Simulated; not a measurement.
# Ca: a listed cell, distorted in several ways, part 2 of 2

Aim: see how energy, forces, stress and gap of Ca answer to further strains and shifts, swapped elements, distortions that keep the symmetry. Nothing is relaxed unless a step says so.

DFT PBE, scalar-relativistic, plane waves, PAW. The steps go on from the part before.

**9. A distortion that keeps the symmetry**

What differs from the listed cell: strain xx, yy, zz, yz, xz, xy = -2.6, -2.6, -2.6, +0.0, +0.0, +0.0 %.

input.yaml reads:

```yaml
crystal:
  lattice:
    - [0.0, 2.721019902, 2.721019902]
    - [2.721019902, 0.0, 2.721019902]
    - [2.721019902, 2.721019902, 0.0]
  atoms:
    - { symbol: Ca, position: [0.0, 0.0, 0.0] }
basis:
  ecutwfc: 420
kpoints:
  mp_grid: { grid: [14, 14, 14] }
hamiltonian:
  xc: pbe
scf:
  occupations: { method: gaussian, width: 0.1 }
output:
  forces: true
  stress: true
  eigenvalues: true
  write_density: true
  write_potential: true
  elf: true
  volumetric_format: npy
```

Run with:

```console
$ dft run input.yaml --threads 1 --pin off --max-ram 1331MiB --backend cpu --events-out ev --progress --plain --runs-dir out
```

Output:

```text
Warning: RAYON_NUM_THREADS=1 ignored (pool sized by the plan → 1); use --threads N
Engine: dft, x86_64-unknown-linux-gnu
Pseudopotentials: kind: paw
Pseudopotential: Ca, paw, valence charge 10, recommended cutoff 420 eV (normal), Ca.paw
Functional definition: PBE
  parameter kappa = 0.804
  parameter beta = 0.06672455060314922
  exchange = pbe_x(kappa = kappa, mu = beta*pi^2/3)
  correlation = pbe_c(beta = beta)
Crystal: 1 atoms, lattice volume = 40.293 Å³
Basis set: ecut = 420 eV, 749 PW (Γ), exchange–correlation on 54×54×54 points (8 copies of the dense FFT grid, shifted against one another)
Bands: 9, of which v1, the nominal top of the filled ones, is band 5 counted from 1 (4 counted from 0)
Symmetry: 48 space group operations
Space group: Fm-3m (ITA 225), of the structure as read, at distance tolerance 3.4e-5 Å
k-points: 104 of 2744
Non-local potential: Ca, projectors of the file, l = 0: 3, l = 1: 2, l = 2: 2
PAW form: soft (Blöchl's): semilocal exchange-correlation on the pseudo side does not see the compensation charge
PAW one-centre angular grid: Ca, 110 points (default); XC on 64 Gauss nodes
Initial density: superposition of atomic densities (neutral atoms: chi_scale 0, normalization atom), corrected by the library's trained network
Initial wavefunctions: pseudopotential atomic-orbital guess
Functional: x = pbe(κ = 0.804, μ = 0.2195149727645171), c = pbe(β = 0.06672455060314922)
SCF iter   1: F=—  HF=-1816.858664 eV  |F-HF|=—  |Δ(HF+E_count)|=         —  Δρ=8.59e-4  dr2=3.01e-4  ethr=1.77e-3  ⟨swp⟩=5.7  Hψ=7531  notcnv=0
preconditioner: auto → none  [metal: Δε(μ)=0.021 eV  Ē_g=3.612 eV  σ=0.100 eV  W_gap=0.12  n_scr=8 (ndim 8)  ℏωp=8.3 eV  f_vac=0.000  D(μ)=1.40/eV (n_scr^D=14)  sad-step TF]
SCF iter   2: F=—  HF=-1816.858803 eV  |F-HF|=—  |Δ(HF+E_count)|=   1.38e-4  Δρ=5.25e-4  dr2=1.14e-4  ethr=3.01e-6  ⟨swp⟩=2.3  Hψ=2263  notcnv=0
SCF iter   3: F=—  HF=-1816.858880 eV  |F-HF|=—  |Δ(HF+E_count)|=   7.79e-5  Δρ=1.30e-4  dr2=1.10e-5  ethr=1.14e-6  ⟨swp⟩=2.0  Hψ=1044  notcnv=0
SCF iter   4: F=—  HF=-1816.858877 eV  |F-HF|=—  |Δ(HF+E_count)|=   3.91e-6  Δρ=4.57e-5  dr2=6.54e-7  ethr=1.10e-7  ⟨swp⟩=2.3  Hψ=1358  notcnv=0
SCF iter   5: F=—  HF=-1816.858877 eV  |F-HF|=—  |Δ(HF+E_count)|=   5.44e-7  Δρ=1.20e-5  dr2=1.08e-7  ethr=6.54e-9  ⟨swp⟩=2.1  Hψ=1447  notcnv=0
SCF iter   6: F=-1816.858877 eV  HF=-1816.858877 eV  |F-HF|=7.48e-9  |Δ(HF+E_count)|=   4.51e-8  Δρ=3.72e-6  dr2=9.87e-9  ethr=1.00e-9  ⟨swp⟩=7.2  Hψ=5307  notcnv=0
SCF 1 converged in 6 iterations: F = -1816.858877 eV  dr2 = 9.87e-9
SCF converged after 6 iterations
Free energy (F): -1816.858877 eV
Harris-Foulkes:  -1816.858877 eV  (|F-HF|=7.48e-9)
Internal energy: -1816.851846 eV  (E = F + TS)
E sigma→0 (E₀):  -1816.855362 eV
Entropy (-TS):   -0.007031 eV (-7.031 meV/atom)
Fermi energy:    5.266009 eV
--- Per-component energies (eV) ---
  E_band       = -171.175194
  E_kinetic    = 275.986259
  E_local      = -834.517911  (includes V_loc(G=0)·N_el)
  E_nonlocal   = 63.726187
  E_hartree    = 278.884892
  E_xc         = -136.084704
  E_vxc        = -169.639614  (∫ρ·V_xc dr)
  E_paw        = -858.268967  (= ΣΔE_a)
  E_vpaw       = -64.496893  (= ΣTr[D̂ρ^β])
  E_aug_tail   = -0.000006  (compensation charges beyond the density's cutoff)
  E_ewald      = -606.577596
  E_smearing   = -0.007031  (= −TS)
  E_closure    = 0.000000  (closes the sum)
  Σ components = -1816.858877   (vs F -1816.858877, Δ=0.00e0)
--- Forces (eV/Å), atoms counted from 1 ---
  atom   1  Ca     0.00000000     0.00000000     0.00000000
  max |Σ_I F_I| component: 7.81e-32 eV/Å
--- Stress (GPa, compression-positive) ---
        0.857507       0.000000       0.000000
        0.000000       0.857507       0.000000
        0.000000       0.000000       0.857507
  P = ⅓ Tr σ = 0.8575 GPa (8.575 kbar)
--- Band table (eV; the first three rows and the last of 104) ---
  k-point 0: bands = ["-36.6493", "-17.5592", "-17.5592", "-17.5592", "1.1694", "7.6693", "7.6693", "7.6693", "8.7965"]
  k-point 1: bands = ["-36.6485", "-17.5675", "-17.5603", "-17.5603", "1.2602", "7.5695", "7.7047", "7.7047", "8.7648"]
  k-point 2: bands = ["-36.6462", "-17.5905", "-17.5635", "-17.5635", "1.5275", "7.3011", "7.7852", "7.7852", "8.7074"]
  k-point 103: bands = ["-36.6270", "-17.6763", "-17.6554", "-17.6201", "5.3964", "5.9411", "6.0457", "8.0300", "9.7164"]
```

It took 13 s on 1 thread of an x86-64 CPU, shared host; peak memory 0.33 GiB.

The maps below are laid out on this run's own conventional cell (a, b, c = 5.442, 5.442, 5.442 Å).

Density in a lattice plane of the grid's cell (edges 5.44 and 5.44 Å, at 0.000 of the third edge), which holds Ca.

Values in e/Å³, 12 rows by 12 columns:
```
4.34 2.35 0.37 0.07 0.06 0.06 0.06 0.06 0.06 0.07 0.37 2.35
0.68 0.37 0.10 0.06 0.06 0.06 0.06 0.06 0.06 0.06 0.10 0.37
0.08 0.07 0.06 0.05 0.06 0.07 0.08 0.07 0.06 0.05 0.06 0.07
0.06 0.06 0.06 0.06 0.10 0.37 0.68 0.37 0.10 0.06 0.06 0.06
0.06 0.06 0.06 0.07 0.37 2.35 4.34 2.35 0.37 0.07 0.06 0.06
0.05 0.06 0.06 0.08 0.68 4.34 6.95 4.34 0.68 0.08 0.06 0.06
0.06 0.06 0.06 0.07 0.37 2.35 4.34 2.35 0.37 0.07 0.06 0.06
0.06 0.06 0.06 0.06 0.10 0.37 0.68 0.37 0.10 0.06 0.06 0.06
0.08 0.07 0.06 0.05 0.06 0.07 0.08 0.07 0.06 0.05 0.06 0.07
0.68 0.37 0.10 0.06 0.06 0.06 0.06 0.06 0.06 0.06 0.10 0.37
4.34 2.35 0.37 0.07 0.06 0.06 0.06 0.06 0.06 0.07 0.37 2.35
6.95 4.34 0.68 0.08 0.06 0.06 0.05 0.06 0.06 0.08 0.68 4.34
```
Columns run along the first of these edges and rows up along the second, over one cell in 12 and 12 even steps from the bottom left corner. Atoms in the plane (fractional): Ca at (0.00, 0.00), Ca at (0.50, 0.50).

ELF in the same plane.

Ten even steps from '0' (0.07) to '9' (0.86):
```
999950015778887751005999
999720025777777752002799
875200035666666653000257
210000234322222343200001
000012321000000012321000
222343200001210000234322
666653000257875200035666
777752002799999720025777
887751005999999950015778
887741016999899961014778
887751005999999950015778
777752002799999720025777
666653000257875200035666
222343200001210000234322
000012321000000012321000
210000234322222343200001
875200035666666653000257
999720025777777752002799
999950015778887751005999
899961014778887741016999
```
Columns run along the first of these edges and rows up along the second, over one cell in 24 and 20 even steps from the bottom left corner. Atoms in the plane (fractional): Ca at (0.00, 0.00), Ca at (0.50, 0.50).

Both are smooth fields of the valence electrons: close to the nuclei they are not physical.

Outside the cores ELF peaks at 0.71 between the atoms, 2.7 Å from Ca.

**10. A further run, with the input changed**

Edit input.yaml of step 9 so:

```diff
@@ -15,9 +15,7 @@
   occupations: { method: gaussian, width: 0.1 }
+  mixing: { algorithm: anderson, beta: 0.005, ndim: 1 }
+  max_iter: 80
 output:
   forces: true
+  eigenvalues: true
   stress: true
-  eigenvalues: true
-  write_density: true
-  write_potential: true
-  elf: true
-  volumetric_format: npy
```

Run with:

```console
$ dft run input.yaml --threads 1 --pin off --max-ram 1331MiB --backend cpu --events-out ev --progress --plain --runs-dir out
```

Output (excerpt; [...] marks lines left out):

```text
Warning: RAYON_NUM_THREADS=1 ignored (pool sized by the plan → 1); use --threads N
[...]
[... 3 set-up lines as earlier in the session ...]
[...]
Crystal: 1 atoms, lattice volume = 40.293 Å³
Basis set: ecut = 420 eV, 749 PW (Γ), exchange–correlation on 54×54×54 points (8 copies of the dense FFT grid, shifted against one another)
Bands: 9, of which v1, the nominal top of the filled ones, is band 5 counted from 1 (4 counted from 0)
[... 2 set-up lines as earlier in the session ...]
k-points: 104 of 2744
[...]
SCF iter   1: F=—  HF=-1816.858664 eV  |F-HF|=—  |Δ(HF+E_count)|=         —  Δρ=8.59e-4  dr2=3.01e-4  ethr=1.77e-3  ⟨swp⟩=5.7  Hψ=7531  notcnv=0
[...]
iteration 31: the SCF's residuals had fallen too slowly under its mixing. It goes on by minimising its free energy, and can end on another state than longer mixing would; under `scf.algorithm: density_mixing` no SCF does so, but by `scf.convergence.dm_fallback`
[...]
SCF iter  35: F=-1816.858877 eV  HF=-1816.858877 eV  |F-HF|=4.05e-11  |Δ(HF+E_count)|=  6.82e-13  Δρ=7.99e-7  dr2=1.82e-10  ethr=1.83e-12  ⟨swp⟩=1.0  Hψ=3147  notcnv=0
[...]
SCF converged after 35 iterations
Free energy (F): -1816.858877 eV
[...]
E sigma→0 (E₀):  -1816.855362 eV
Entropy (-TS):   -0.007031 eV (-7.031 meV/atom)
Fermi energy:    5.266045 eV
[...]
--- Forces (eV/Å), atoms counted from 1 ---
  atom   1  Ca     0.00000000    -0.00000000    -0.00000000
[...]
--- Stress (GPa, compression-positive) ---
        0.857544      -0.000000      -0.000000
       -0.000000       0.857544       0.000000
       -0.000000      -0.000000       0.857544
  P = ⅓ Tr σ = 0.8575 GPa (8.575 kbar)
--- Band table (eV; the first three rows and the last of 104) ---
  k-point 0: bands = ["-36.6491", "-17.5590", "-17.5590", "-17.5590", "1.1695", "7.6694", "7.6694", "7.6694", "8.7966"]
[...]
```

It took 27 s on 1 thread of an x86-64 CPU, shared host; peak memory 0.36 GiB.

**11. A look at that input**

The program finished normally. That alone doesn't make the input a sound one.

In the input, scf.mixing.algorithm is anderson; scf.mixing.beta is 0.005; scf.mixing.ndim is 1. The risk: mixing too weak. Several mixing settings were changed at once, so this run can't tell how much each is to blame.

The way back: delete scf.mixing.algorithm, scf.mixing.beta and scf.mixing.ndim (the default then holds).

```
    run     ending  energy change  pressure (GPa)  gap (eV)  force (eV/Å)  cycles  time
 step 9  converged              0             0.9      0.00          0.00       6  13 s
altered  converged   0.0 meV/atom             0.9      0.00          0.00      35  27 s
```

Same state: the changed mixing leaves the energy within 0.5 meV/atom.

**12. Results**

What follows sums up all 2 parts.

```
step                                         case  energy (meV/atom)  pressure (GPa)  largest force (eV/Å)  gap on the mesh (eV)
   3  one element swapped, cell strained: Ca → Sr                n/a             1.9                  0.00                  0.00
   4                   a change within a subgroup               +0.0             0.9                  0.00                  0.00
   5              a change within the space group              +2.9*            -1.2                  0.00                  0.00
   8               a distortion of lower symmetry              +30.0            -0.1                  0.00                  0.00
   9         a distortion that keeps the symmetry              -7.1*             0.9                  0.00                  0.00
```

Energies are counted from step 4, with the smearing taken to zero; a star marks another k mesh, which can shift energies by itself, so starred rows don't rank against the others. Other atoms or functionals have another zero of energy (n/a). A gap of 0.00 means none on the mesh at this level.

**Reading.** The distorted cells of the listed formula and level show no gap on the mesh.
